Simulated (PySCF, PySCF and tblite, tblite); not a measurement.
# Me2PhSiCl (C₈H₁₁ClSi): conformers and averaged spectra, part 2 of 2

PySCF and tblite. Atoms count from 0. The steps go on from the part before.

### Step 4. Single-point energy, conformer 1: PBE0/def2-SVP in chloroform

The job: settings as JSON, then the geometry in Å.

```
{"job": {"xc": "PBE0", "basis": "def2-SVP", "solvent": "chloroform", "kind": "sp"}, "charge": 0, "multiplicity": 1}
C     -2.304799    -1.175550    -0.935367
Si    -1.505535    -0.060917     0.387547
C     -2.113420     1.737175     0.219684
Cl    -2.065144    -0.752416     2.226577
C      0.384001    -0.127506     0.253266
C      1.012820     0.317349    -0.908229
C      2.388760     0.284930    -1.035420
C      3.169380    -0.194753     0.003153
C      2.563492    -0.642192     1.164352
C      1.185790    -0.608223     1.284870
H     -2.025715    -2.216224    -0.796346
H     -1.994923    -0.884017    -1.933907
H     -3.388889    -1.118154    -0.896005
H     -1.845320     2.153742    -0.746035
H     -1.678560     2.374650     0.984408
H     -3.193603     1.797893     0.316895
H      0.413406     0.694829    -1.724419
H      2.855327     0.633774    -1.945644
H      4.245090    -0.218847    -0.093331
H      3.166111    -1.018449     1.978527
H      0.722808    -0.960151     2.194954
```

The program printed:

```text
coarse grid: 18760 points
cycle   1  E = -1059.9553498436  dE =  1.242e+00  |g| = 5.005e-01  |ddm| = 5.299e+00
cycle   2  E = -1059.9586190025  dE = -3.269e-03  |g| = 4.953e-01  |ddm| = 1.150e+00
cycle   3  E = -1060.0244358527  dE = -6.582e-02  |g| = 3.055e-02  |ddm| = 5.475e-01
cycle   4  E = -1060.0246278180  dE = -1.920e-04  |g| = 1.499e-02  |ddm| = 6.586e-02
cycle   5  E = -1060.0246788402  dE = -5.102e-05  |g| = 5.633e-03  |ddm| = 2.359e-02
cycle   6  E = -1060.0246868493  dE = -8.009e-06  |g| = 1.262e-03  |ddm| = 6.972e-03
final grid: 172432 points
cycle   7  E = -1060.1513125227  dE = -3.528e-05  |g| = 8.581e-03  |ddm| = 5.169e-02
cycle   8  E = -1060.1513091559  dE =  3.367e-06  |g| = 9.358e-03  |ddm| = 1.946e-02
cycle   9  E = -1060.1513326859  dE = -2.353e-05  |g| = 1.192e-03  |ddm| = 1.050e-02
cycle  10  E = -1060.1513330699  dE = -3.840e-07  |g| = 2.566e-04  |ddm| = 1.544e-03
cycle  11  E = -1060.1513330881  dE = -1.822e-08  |g| = 4.924e-05  |ddm| = 3.772e-04
cycle  12  E = -1060.1513330887  dE = -5.844e-10  |g| = 1.785e-05  |ddm| = 8.114e-05
converged SCF energy = -1060.1513330887
```

Wall time 33 s (1 thread of Intel Xeon Platinum 8488C, shared host); peak memory 0.89 GiB.

This run: HOMO -7.32 eV, LUMO -0.46 eV; dipole 2.20 D.

### Step 5. The ensemble: properties at B97-2/pcSseg-1 in chloroform

The job: settings as JSON, then the geometry in Å.

```
{"job": {"study": "conf", "smiles": "C[Si](C)(Cl)c1ccccc1", "search": {"seed": 9353, "n_embed": 60, "ff_keep": 14, "window": 3.0, "nmax": 7, "temps": [250, 273.15, 298.15, 323.15, 373.15], "t_ref": 298.15, "order": 0.0005}, "level": {"nmr": {"xc": "B97-2", "basis": "pcSseg-1", "solvent": "chloroform"}, "sp": {"xc": "PBE0", "basis": "def2-SVP", "solvent": "chloroform"}}, "kind": "conf"}, "charge": 0, "multiplicity": 1}
C     -2.304799    -1.175550    -0.935367
Si    -1.505535    -0.060917     0.387547
C     -2.113420     1.737175     0.219684
Cl    -2.065144    -0.752416     2.226577
C      0.384001    -0.127506     0.253266
C      1.012820     0.317349    -0.908229
C      2.388760     0.284930    -1.035420
C      3.169380    -0.194753     0.003153
C      2.563492    -0.642192     1.164352
C      1.185790    -0.608223     1.284870
H     -2.025715    -2.216224    -0.796346
H     -1.994923    -0.884017    -1.933907
H     -3.388889    -1.118154    -0.896005
H     -1.845320     2.153742    -0.746035
H     -1.678560     2.374650     0.984408
H     -3.193603     1.797893     0.316895
H      0.413406     0.694829    -1.724419
H      2.855327     0.633774    -1.945644
H      4.245090    -0.218847    -0.093331
H      3.166111    -1.018449     1.978527
H      0.722808    -0.960151     2.194954
```

The program printed:

```text
conformer  sym    E(xTB)   E(DFT)   G(298.15 K)  weight  dipole/D
    1     Cs      0.000    0.000    0.000   1.0000    2.204

mean shielding (ppm) by class
class atoms           250 K   273.15 K   298.15 K   323.15 K   373.15 K
  0 C  0,2          181.352    181.352    181.352    181.352    181.352
  1 Si 1            332.678    332.678    332.678    332.678    332.678
  2 Cl 3            970.032    970.032    970.032    970.032    970.032
  3 C  4             47.161     47.161     47.161     47.161     47.161
  4 C  5,9           50.878     50.878     50.878     50.878     50.878
  5 C  6,8           55.847     55.847     55.847     55.847     55.847
  6 C  7              53.37      53.37      53.37      53.37      53.37
  7 H  10,11,12      31.209     31.209     31.209     31.209     31.209
  8 H  16,20         23.962     23.962     23.962     23.962     23.962
  9 H  17,19         24.051     24.051     24.051     24.051     24.051
 10 H  18            24.036     24.036     24.036     24.036     24.036
```

It took 2.2 min on 1 thread of Intel Xeon Platinum 8488C, shared host. This counts the runs that the step sums up.

The search (ETKDG, MMFF94s, GFN2-xTB) embedded 60 structures, kept 1 distinct ones after the force field and 1 after xTB; 1 was carried on (window 3.0 kcal/mol at the search's own energies). Energies: PBE0/def2-SVP in chloroform with D3(BJ).

The conformers at 298 K:

```tsv
no.	group	mirror pair	ΔE xTB	ΔE DFT	ΔG	weight (%)	μ (D)	Cl3–Si1–C4–C5 (°)	A, B, C (GHz)
1	Cs	no	0.00	0.00	0.00	100.0	2.20	-179	1.67, 0.63, 0.54
```

Energies in kcal/mol. ΔG holds xTB vibrations and rotation, symmetry numbers and mirror pairs.

Shifts against references run at the same level ($^{29}$Si TMS 354.3, $^{1}$H TMS 31.80, $^{13}$C TMS 186.8 ppm of shielding), by class of atoms, at 298 K:

```tsv
atoms	environment	average	measured
C4	substituted aromatic carbon	139.7	–
C5, C9	aromatic CH	136.0	–
C7	aromatic CH	133.5	–
C6, C8	aromatic CH	131.0	–
C0, C2	methyl carbon bonded to Si	5.5	–
H16, H20	hydrogen on an aromatic CH	7.84	–
H18	hydrogen on an aromatic CH	7.77	–
H17, H19	hydrogen on an aromatic CH	7.75	–
H10, H11, H12 and 3 more	hydrogen on a methyl carbon bonded to Si	0.59	–
Si1	silicon bonded to 3 C, Cl	21.6	20.3
Cl3	chlorine bonded to Si	970 (σ)	–
```

Measured: solution; U. Herzog, Habilitationsschrift, TU Bergakademie Freiberg, 2002/2003.

Effective distances for nuclear Overhauser effects, ⟨r⁻⁶⟩^(−1/6) over all pairs of two classes (Å): H17···H18 2.47; H16···H17 2.75; H10···H16 3.65.

### Step 6. Shieldings, conformer 1: PBE0/pcSseg-1 in dichloromethane

The job, as its differences from that of step 4:

```diff
@@ -1,2 +1,2 @@
-{"job": {"xc": "PBE0", "basis": "def2-SVP", "solvent": "chloroform", "kind": "sp"}, "charge": 0, "multiplicity": 1}
+{"job": {"xc": "PBE0", "basis": "pcSseg-1", "solvent": "dichloromethane", "scf": {"conv": 0.001, "max_cycle": 99}, "kind": "nmr", "pop": false}, "charge": 0, "multiplicity": 1}
 C     -2.304799    -1.175550    -0.935367
```

The program printed:

```text
final grid: 172432 points
cycle   1  E = -1060.4656389006  dE =  1.329e+00  |g| = 5.266e-01  |ddm| = 4.403e+00
cycle   2  E = -1060.4672023783  dE = -1.563e-03  |g| = 5.347e-01  |ddm| = 1.022e+00
cycle   3  E = -1060.5391016888  dE = -7.190e-02  |g| = 2.906e-02  |ddm| = 4.793e-01
cycle   4  E = -1060.5392553996  dE = -1.537e-04  |g| = 1.745e-02  |ddm| = 5.446e-02
converged SCF energy = -1060.5392553996

GIAO shielding tensors (ppm)
atom      isotropic    diamagn.    paramagn.     s11        s22        s33       span
  0 C      182.599     254.512     -71.913    172.659    181.737    193.400     20.741
  1 Si     324.276     880.804    -556.528    296.213    319.879    356.735     60.522
  2 C      182.759     254.544     -71.785    173.200    181.622    193.454     20.254
  3 Cl     964.179    1150.174    -185.995    932.848    961.724    997.966     65.118
  4 C       42.981     263.792    -220.812    -47.685     -6.480    183.106    230.791
  5 C       48.885     254.134    -205.249    -66.028     32.205    180.478    246.507
  6 C       53.341     253.896    -200.554    -58.754     39.048    179.730    238.485
  7 C       50.286     255.108    -204.822    -60.753     32.030    179.581    240.334
  8 C       53.041     253.603    -200.561    -58.949     38.588    179.484    238.433
  9 C       47.172     252.455    -205.283    -69.558     30.935    180.139    249.697
 10 H       31.221      30.995       0.226     27.134     29.085     37.444     10.311
 11 H       31.116      32.226      -1.110     25.890     29.073     38.386     12.496
 12 H       30.988      28.464       2.524     26.649     28.318     37.997     11.348
 13 H       31.091      32.152      -1.061     25.937     28.965     38.372     12.435
 14 H       31.231      31.138       0.093     27.249     29.046     37.397     10.148
 15 H       31.009      28.468       2.541     26.553     28.432     38.042     11.489
 16 H       23.898      34.757     -10.859     19.508     22.075     30.111     10.603
 17 H       23.797      30.777      -6.979     20.055     24.343     26.993      6.938
 18 H       23.800      29.166      -5.366     20.393     24.624     26.383      5.990
 19 H       23.798      29.939      -6.140     20.011     24.221     27.163      7.152
 20 H       23.707      33.373      -9.665     18.573     21.464     31.086     12.513
```

Wall time 65 s (1 thread of Intel Xeon Platinum 8488C, shared host); peak memory 1.4 GiB.

In short: HOMO -7.44 eV, LUMO -0.62 eV; dipole 2.71 D.

The input is unsound on purpose (SCF threshold far too loose), so these values are not to be used.

### Step 7. Averages: properties at PBE0/pcSseg-1 in dichloromethane (faulty)

The job, as its differences from that of step 5:

```diff
@@ -1,2 +1,2 @@
-{"job": {"study": "conf", "smiles": "C[Si](C)(Cl)c1ccccc1", "search": {"seed": 9353, "n_embed": 60, "ff_keep": 14, "window": 3.0, "nmax": 7, "temps": [250, 273.15, 298.15, 323.15, 373.15], "t_ref": 298.15, "order": 0.0005}, "level": {"nmr": {"xc": "B97-2", "basis": "pcSseg-1", "solvent": "chloroform"}, "sp": {"xc": "PBE0", "basis": "def2-SVP", "solvent": "chloroform"}}, "kind": "conf"}, "charge": 0, "multiplicity": 1}
+{"job": {"study": "conf", "smiles": "C[Si](C)(Cl)c1ccccc1", "search": {"seed": 9353, "n_embed": 60, "ff_keep": 14, "window": 3.0, "nmax": 7, "temps": [250, 273.15, 298.15, 323.15, 373.15], "t_ref": 298.15, "order": 0.0005}, "level": {"nmr": {"xc": "PBE0", "basis": "pcSseg-1", "solvent": "dichloromethane", "scf": {"conv": 0.001, "max_cycle": 99}}, "change": "SCF threshold far too loose", "top": 3}, "kind": "conf"}, "charge": 0, "multiplicity": 1}
 C     -2.304799    -1.175550    -0.935367
```

The program printed:

```text
conformer  sym    E(xTB)   E(DFT)   G(298.15 K)  weight  dipole/D
    1     Cs      0.000    0.000    0.000   1.0000    2.711

mean shielding (ppm) by class
class atoms           250 K   273.15 K   298.15 K   323.15 K   373.15 K
  0 C  0,2          182.679    182.679    182.679    182.679    182.679
  1 Si 1            324.276    324.276    324.276    324.276    324.276
  2 Cl 3            964.179    964.179    964.179    964.179    964.179
  3 C  4              42.98      42.98      42.98      42.98      42.98
  4 C  5,9           48.029     48.029     48.029     48.029     48.029
  5 C  6,8           53.191     53.191     53.191     53.191     53.191
  6 C  7             50.286     50.286     50.286     50.286     50.286
  7 H  10,11,12      31.109     31.109     31.109     31.109     31.109
  8 H  16,20         23.803     23.803     23.803     23.803     23.803
  9 H  17,19         23.798     23.798     23.798     23.798     23.798
 10 H  18              23.8       23.8       23.8       23.8       23.8
```

Run time: 65 s. Hardware: 1 thread of Intel Xeon Platinum 8488C, shared host. This counts the runs that the step sums up.

These numbers rest on a deliberate fault (SCF threshold far too loose) and serve as a test alone.

Against the first level, at 298 K (shieldings, ppm; largest changes first):

```tsv
atoms	B97-2/pcSseg-1 in chloroform	PBE0/pcSseg-1 in dichloromethane (faulty)	change
Si1	332.7	324.3	-8.4
Cl3	970	964	-6
C4	47.2	43.0	-4.2
C7	53.4	50.3	-3.1
C5, C9	50.9	48.0	-2.8
C6, C8	55.8	53.2	-2.7
C0, C2	181.4	182.7	+1.3
H17, H19	24.05	23.80	-0.25
H18	24.04	23.80	-0.24
H16, H20	23.96	23.80	-0.16
```

Weights: from PBE0/def2-SVP in chloroform energies 1: 100 %; from PBE0/pcSseg-1 in dichloromethane energies 1: 100 % (with a dispersion term where the level has one and the same thermal terms, so they don't follow from the SCF energies alone). Times: 2.2 min and 65 s.

### Step 8. What came out

This closing draws on all 2 parts.

```
                                                quantity                                                 value
                                              conformers  1; the first in weight is no. 1 (Cs), 100 % at 298 K
                                 root-mean-square dipole                                                2.20 D
 averaged $^{13}$C shifts (B97-2/pcSseg-1 in chloroform)                   139.7, 136.0, 133.5, 131.0, 5.5 ppm
  averaged $^{1}$H shifts (B97-2/pcSseg-1 in chloroform)                            7.84, 7.77, 7.75, 0.59 ppm
averaged $^{29}$Si shifts (B97-2/pcSseg-1 in chloroform)                                              21.6 ppm
```

**Reading.** The search found one conformer in the window, so the averages are its own values. Against 1 measured $^{29}$Si shift the average misses by 1.3 ppm. Vibration is missing from the shifts, so part of that gap is not the functional's. The level with a deliberate fault (SCF threshold far too loose) differs from the sound values by up to 8.4 ppm; the change from B97-2/pcSseg-1 in chloroform to PBE0/pcSseg-1 in dichloromethane (faulty) is part of that gap.
